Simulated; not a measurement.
# YPt3: stress in a strained cell, part 2 of 2

Aim: deform YPt3 (zz strain of +2 %) and compute stress, forces and field gradients with LAPW, PAW and all-electron datasets made for the crystal.

DFT PBEsol; a database cell (COD). «Crystal datasets» are all-electron PAW datasets made for this crystal. Earlier steps stand in the parts before.

## 5. Datasets made for this crystal

Input file input.yaml:

```yaml
crystal:
  lattice:
    - [4.0761, 0.0, 0.0]
    - [0.0, 4.0761, 0.0]
    - [0.0, 0.0, 4.157622]
  atoms:
    - { symbol: "Y", position: [0.0, 0.0, 0.0] }
    - { symbol: Pt, position: [0.0, 0.5, 0.5] }
    - { symbol: Pt, position: [0.5, 0.0, 0.5] }
    - { symbol: Pt, position: [0.5, 0.5, 0.0] }
kpoints:
  mp_grid: { grid: [8, 8, 8] }
scf:
  occupations: { method: fermi_dirac, width: 0.08 }
hamiltonian:
  xc: pbesol
  pseudopotentials: { kind: all_electron, datasets: crystal }
output:
  forces: true
  stress: true
  eigenvalues: true
  efg: { contact_densities: true }
```

The run is started by

```sh
$ dft run input.yaml --threads 1 --pin off --max-ram 4096MiB --backend cpu --events-out ev --progress --plain --runs-dir out
```

The program printed:

```text
hamiltonian.pseudopotentials.datasets: crystal makes datasets for this crystal and solves the spheres of its atoms anew in each pass: cutoff 260.0 eV, the density's 1040.0 eV; for an error of 0.50 meV an atom under PBE, 2.0 meV for the cell; an energy difference from a run of another recipe may be off by several times the error for the cell, under r2SCAN by more, where some 0.1 meV an atom stays at smaller errors; Y in spheres of 1.376 Å, 11 of its electrons in bands; Pt in spheres of 1.376 Å, 18 of its electrons in bands
band count auto-derived: 41 (N_el = 65.0; filled up to band 33; 39 by the electrons, moments and atoms)
Y, Pt: output.efg is read without spin–orbit coupling, which moves field gradients at and beside such atoms by some per cent and up to a factor of two; PAW files take it under magnetization.noncollinear and magnetization.spin_orbit
Engine: dft
Pseudopotentials: kind: all_electron
Pseudopotential: Y, paw, valence charge 11, recommended cutoff 260 eV (normal), Koelling and Harmon's equation, gaussian nucleus
Pseudopotential: Pt, paw, valence charge 18, recommended cutoff 260 eV (normal), Koelling and Harmon's equation, gaussian nucleus
Functional definition: PBEsol
  exchange = pbesol_x
  correlation = pbesol_c
Crystal: 4 atoms, lattice volume = 69.077 Å³
Basis set: ecut = 260 eV, 659 PW (Γ), exchange–correlation on 48×48×48 points (8 copies of the dense FFT grid, shifted against one another)
Bands: 41, of which v1, the nominal top of the filled ones, is band 33 counted from 1 (32 counted from 0)
Symmetry: 16 space group operations
Space group: P4/mmm (ITA 123), of the structure as read, at distance tolerance 4.1e-5 Å
k-points: 75 of 512
Non-local potential: Y, projectors of the file, l = 0: 2, l = 1: 2, l = 2: 1
Non-local potential: Pt, projectors of the file, l = 0: 3, l = 1: 2, l = 2: 2
PAW form: soft (Blöchl's): semilocal exchange-correlation on the pseudo side does not see the compensation charge
PAW one-centre angular grid: Y, 590 points (default); XC on its mesh's 1893 points in the sphere
PAW one-centre angular grid: Pt, 590 points (default); XC on its mesh's 1817 points in the sphere
Initial density: superposition of atomic densities (neutral atoms: chi_scale 0, normalization atom)
Initial wavefunctions: pseudopotential atomic-orbital guess
Functional: x = pbesol(κ = 0.804, μ = 0.12345679012345678), c = pbesol(β = 0.046)
iter 1 solved again at ethr=2.18e-2 eV; its pass at ethr=1.00e-1 eV (dr2=1.42e1 eV) is discarded
SCF iter   1: F=—  HF=-1594526.829139 eV  |F-HF|=—  |Δ(HF+E_count)|=         —  Δρ=1.31e-1  dr2=1.53e1  ethr=2.18e-2  ⟨swp⟩=2.0  Hψ=14830  notcnv=0
preconditioner: auto → Kerker (q_TF=auto, 2.701 Å⁻¹)  [metal: Δε(μ)=0.014 eV  Ē_g=10.140 eV  σ=0.080 eV  W_gap=0.04  n_scr=26 (ndim 8)  ℏωp=27.9 eV  f_vac=0.000  D(μ)=2.18/eV (n_scr^D=18)]
SCF iter   2: F=—  HF=-1594524.564513 eV  |F-HF|=—  |Δ(HF+E_count)|=    2.26e0  Δρ=5.61e-2  dr2=2.85e0  ethr=2.18e-2  ⟨swp⟩=2.0  Hψ=6151  notcnv=0
iter 3 solved again at ethr=2.93e-4 eV; its pass at ethr=4.38e-3 eV (dr2=1.90e-1 eV) is discarded
SCF iter   3: F=—  HF=-1594523.807346 eV  |F-HF|=—  |Δ(HF+E_count)|=   7.57e-1  Δρ=1.70e-2  dr2=1.90e-1  ethr=2.93e-4  ⟨swp⟩=2.0  Hψ=13442  notcnv=0
SCF iter   4: F=—  HF=-1594524.141028 eV  |F-HF|=—  |Δ(HF+E_count)|=   3.34e-1  Δρ=1.84e-2  dr2=2.86e-1  ethr=2.92e-4  ⟨swp⟩=3.0  Hψ=6836  notcnv=0
SCF iter   5: F=—  HF=-1594524.121705 eV  |F-HF|=—  |Δ(HF+E_count)|=   1.93e-2  Δρ=4.02e-3  dr2=1.20e-2  ethr=2.92e-4  ⟨swp⟩=3.0  Hψ=7104  notcnv=0
SCF iter   6: F=—  HF=-1594524.124449 eV  |F-HF|=—  |Δ(HF+E_count)|=   2.74e-3  Δρ=1.00e-3  dr2=7.06e-4  ethr=1.85e-5  ⟨swp⟩=2.0  Hψ=5556  notcnv=0
SCF iter   7: F=—  HF=-1594524.124424 eV  |F-HF|=—  |Δ(HF+E_count)|=   2.51e-5  Δρ=3.33e-4  dr2=7.72e-5  ethr=1.09e-6  ⟨swp⟩=2.9  Hψ=6574  notcnv=0
SCF iter   8: F=—  HF=-1594524.124384 eV  |F-HF|=—  |Δ(HF+E_count)|=   3.98e-5  Δρ=1.86e-4  dr2=3.42e-5  ethr=1.19e-7  ⟨swp⟩=3.0  Hψ=5911  notcnv=0
SCF iter   9: F=—  HF=-1594524.124377 eV  |F-HF|=—  |Δ(HF+E_count)|=   7.07e-6  Δρ=4.17e-5  dr2=1.90e-6  ethr=5.27e-8  ⟨swp⟩=2.3  Hψ=5576  notcnv=0
SCF iter  10: F=—  HF=-1594524.124377 eV  |F-HF|=—  |Δ(HF+E_count)|=   4.05e-8  Δρ=2.49e-5  dr2=6.57e-7  ethr=2.92e-9  ⟨swp⟩=3.0  Hψ=5795  notcnv=0
SCF iter  11: F=—  HF=-1594524.124377 eV  |F-HF|=—  |Δ(HF+E_count)|=   1.86e-9  Δρ=2.15e-5  dr2=4.87e-7  ethr=1.01e-9  ⟨swp⟩=3.0  Hψ=6473  notcnv=0
SCF iter  12: F=—  HF=-1594524.124377 eV  |F-HF|=—  |Δ(HF+E_count)|=   1.30e-8  Δρ=1.76e-5  dr2=3.40e-7  ethr=7.50e-10  ⟨swp⟩=2.0  Hψ=5541  notcnv=0
SCF iter  13: F=-1594524.124377 eV  HF=-1594524.124377 eV  |F-HF|=3.03e-9  |Δ(HF+E_count)|=   5.75e-8  Δρ=1.66e-6  dr2=3.12e-9  ethr=5.23e-10  ⟨swp⟩=2.8  Hψ=5666  notcnv=0
SCF 1 converged in 13 iterations: F = -1594524.124408 eV  dr2 = 3.12e-9
  Residual-converged pass: ⟨swp⟩=3.2  Hψ=5947  notcnv=0  max |occ|·‖R‖ = 6.6e-6 eV (tolerance 6.7e-6 eV)  dr2=3.30e-9  dr2_onsite=1.53e-9  max |Δocc| = 1.3e-10
SCF converged after 13 iterations
Free energy (F): -1594524.124408 eV
Harris-Foulkes:  -1594524.124408 eV  (|F-HF|=3.03e-9)
Internal energy: -1594524.058758 eV  (E = F + TS)
E sigma→0 (E₀):  -1594524.091583 eV
Entropy (-TS):   -0.065650 eV (-16.413 meV/atom)
Past the cutoff: the bands carry plane waves up to 1.75 times it, of which those up to 1.5 times it add -0.000545 eV an atom, each by itself; the spheres take 0.000431 eV an atom off the energy for waves past 1.75 times it
By the cutoff:   a pressure is off by up to 0.009 GPa (1.2 times the spheres' own share and the shells' term, over an atom's volume, and 0.004 GPa: a bound that held against runs at twice the plane waves)
Past the cutoffs: a stress includes 0.0003 GPa for waves and charges beyond them, in addition to the slope of what the spheres take
In the spheres:  the bands' charges fall short by 7.1e-7 e at most (sound up to 1e-3)
Fermi energy:    23.503624 eV
--- Per-component energies (eV) ---
  The terms above E_closure are by the made datasets' own strengths, without shells solved beside the bands.
--- Forces (eV/Å), atoms counted from 1 ---
  atom   1  Y     -0.00000000    -0.00000000     0.00000000
  atom   2  Pt    -0.00000000     0.00000000     0.00000000
  atom   3  Pt     0.00000000     0.00000000     0.00000000
  atom   4  Pt    -0.00000000     0.00000000     0.00000000
  max |Σ_I F_I| component: 7.73e-29 eV/Å
--- Stress (GPa, compression-positive) ---
       -4.485838       0.000000       0.000000
        0.000000      -4.485838       0.000000
        0.000000       0.000000      -6.595243
  P = ⅓ Tr σ = -5.1890 GPa (-51.890 kbar)
--- PAW observables at the nuclei: V_zz in 10²¹ V/m², potentials from the cell's mean, atoms counted from 1 ---
  atom   1  Y  V_zz =    -0.096056   η = 0.0000   by run symmetry: allowed
            electrostatic potential = -5726.835937 V   contact ρ = 443226.508798 e/Å³
  atom   2  Pt V_zz =    -6.075527   η = 0.1338   by run symmetry: allowed
            electrostatic potential = -16121.481139 V   contact ρ = 12062245.907943 e/Å³
  atom   3  Pt V_zz =    -6.075527   η = 0.1338   by run symmetry: allowed
            electrostatic potential = -16121.481142 V   contact ρ = 12062245.908028 e/Å³
  atom   4  Pt V_zz =    -7.536439   η = 0.0000   by run symmetry: allowed
            electrostatic potential = -16121.476259 V   contact ρ = 12062249.891858 e/Å³
--- Band table (eV; the first three rows and the last of 75) ---
  k-point 0: bands = ["-74.4990", "-74.4838", "-74.4782", "-28.7766", "-28.7766", "-28.7740", "-28.6593", "-28.6593", "-28.6462", "-28.5827", "-28.5797", "-28.5797", "-17.7039", "2.1654", "2.1687", "2.1687", "15.2510", "17.8870", "17.9142", "18.1082", "18.3588", "18.3589", "18.3589", "20.8631", "21.0271", "21.0271", "22.4399", "22.6257", "23.3961", "23.8029", "23.8029", "23.9412", "26.0686", "26.4013", "26.4013", "27.3233", "27.5488"]
  k-point 1: bands = ["-74.4984", "-74.4843", "-74.4782", "-28.7727", "-28.7727", "-28.7671", "-28.6609", "-28.6609", "-28.6464", "-28.5903", "-28.5821", "-28.5821", "-17.7023", "2.1410", "2.1654", "2.1654", "15.4483", "17.9860", "18.0615", "18.2166", "18.4217", "18.4808", "18.4808", "20.7667", "21.0934", "21.0934", "22.3072", "22.6289", "23.2436", "23.3006", "23.3006", "23.9416", "24.8356", "26.5999", "26.5999", "27.4847", "27.9279"]
  k-point 2: bands = ["-74.4968", "-74.4860", "-74.4782", "-28.7623", "-28.7623", "-28.7472", "-28.6658", "-28.6658", "-28.6469", "-28.6119", "-28.5878", "-28.5878", "-17.6986", "2.0828", "2.1575", "2.1575", "16.0092", "18.2123", "18.4766", "18.5158", "18.5975", "18.8395", "18.8395", "20.5112", "21.2401", "21.2401", "21.9447", "22.3537", "22.3537", "22.5399", "22.8924", "23.0852", "23.9424", "26.5009", "26.5009", "27.3009", "28.0824"]
  k-point 74: bands = ["-74.4921", "-74.4844", "-74.4844", "-28.8377", "-28.7582", "-28.7511", "-28.7511", "-28.6036", "-28.5900", "-28.5900", "-28.5857", "-28.5792", "-17.6906", "2.0831", "2.0831", "2.1005", "17.5437", "17.5437", "17.5490", "18.5410", "20.1691", "20.1691", "20.3024", "20.9180", "21.0233", "21.0233", "21.3678", "21.5632", "23.2820", "23.4133", "23.4839", "23.4839", "24.7289", "24.7922", "24.7922", "26.0055", "26.1656"]
```

It took 27 s on 1 thread of Intel Xeon 6975P-C (Granite Rapids), shared host; peak memory 0.99 GiB.

This run gives: pressure -5.19 GPa; no gap; Vzz Y1 -0.10 (η = 0.00), Pt2 -6.08 (η = 0.13), Pt4 -7.54 (η = 0.00) (10²¹ V/m²).

## 6. Stress and forces compared

Stress (GPa, compression positive):

```csv
method,xx,yy,zz,yz,xz,xy
LAPW,-4.49,-4.49,-6.60,0.00,0.00,0.00
PAW,-4.48,-4.48,-6.59,0.00,0.00,0.00
crystal datasets,-4.49,-4.49,-6.60,0.00,0.00,0.00
```

| method | pressure (GPa) | Vzz Y1 (10²¹ V/m²) | Vzz Pt2 (10²¹ V/m²) | Vzz Pt4 (10²¹ V/m²) | SCF cycles, by the record's count |
| --- | --- | --- | --- | --- | --- |
| LAPW | -5.19 | – | – | – | 11 |
| PAW | -5.18 | -0.09 | -6.07 | -7.51 | 6 |
| crystal datasets | -5.19 | -0.10 | -6.08 | -7.54 | 13 |

## 7. What came out

This closing draws on all 2 parts.

| quantity | value |
| --- | --- |
| pressure | LAPW -5.19, PAW -5.18, crystal datasets -5.19 GPa |
| largest shear or deviatoric stress (LAPW) | 1.41 GPa |

The largest part of the stress beyond the pressure is 1.41 GPa in size, in the zz component; the atoms are carried along and not relaxed. No run of the undeformed cell stands beside it, so pressure and stress hold what the given cell had before the change, as far as its symmetry allows. PAW: stress within 0.01 GPa of LAPW. Crystal datasets: stress within 0.01 GPa of LAPW. Spin-orbit coupling is left out, though the cell holds Pt; in elements this heavy it can shift bands and gaps by tenths of an eV.
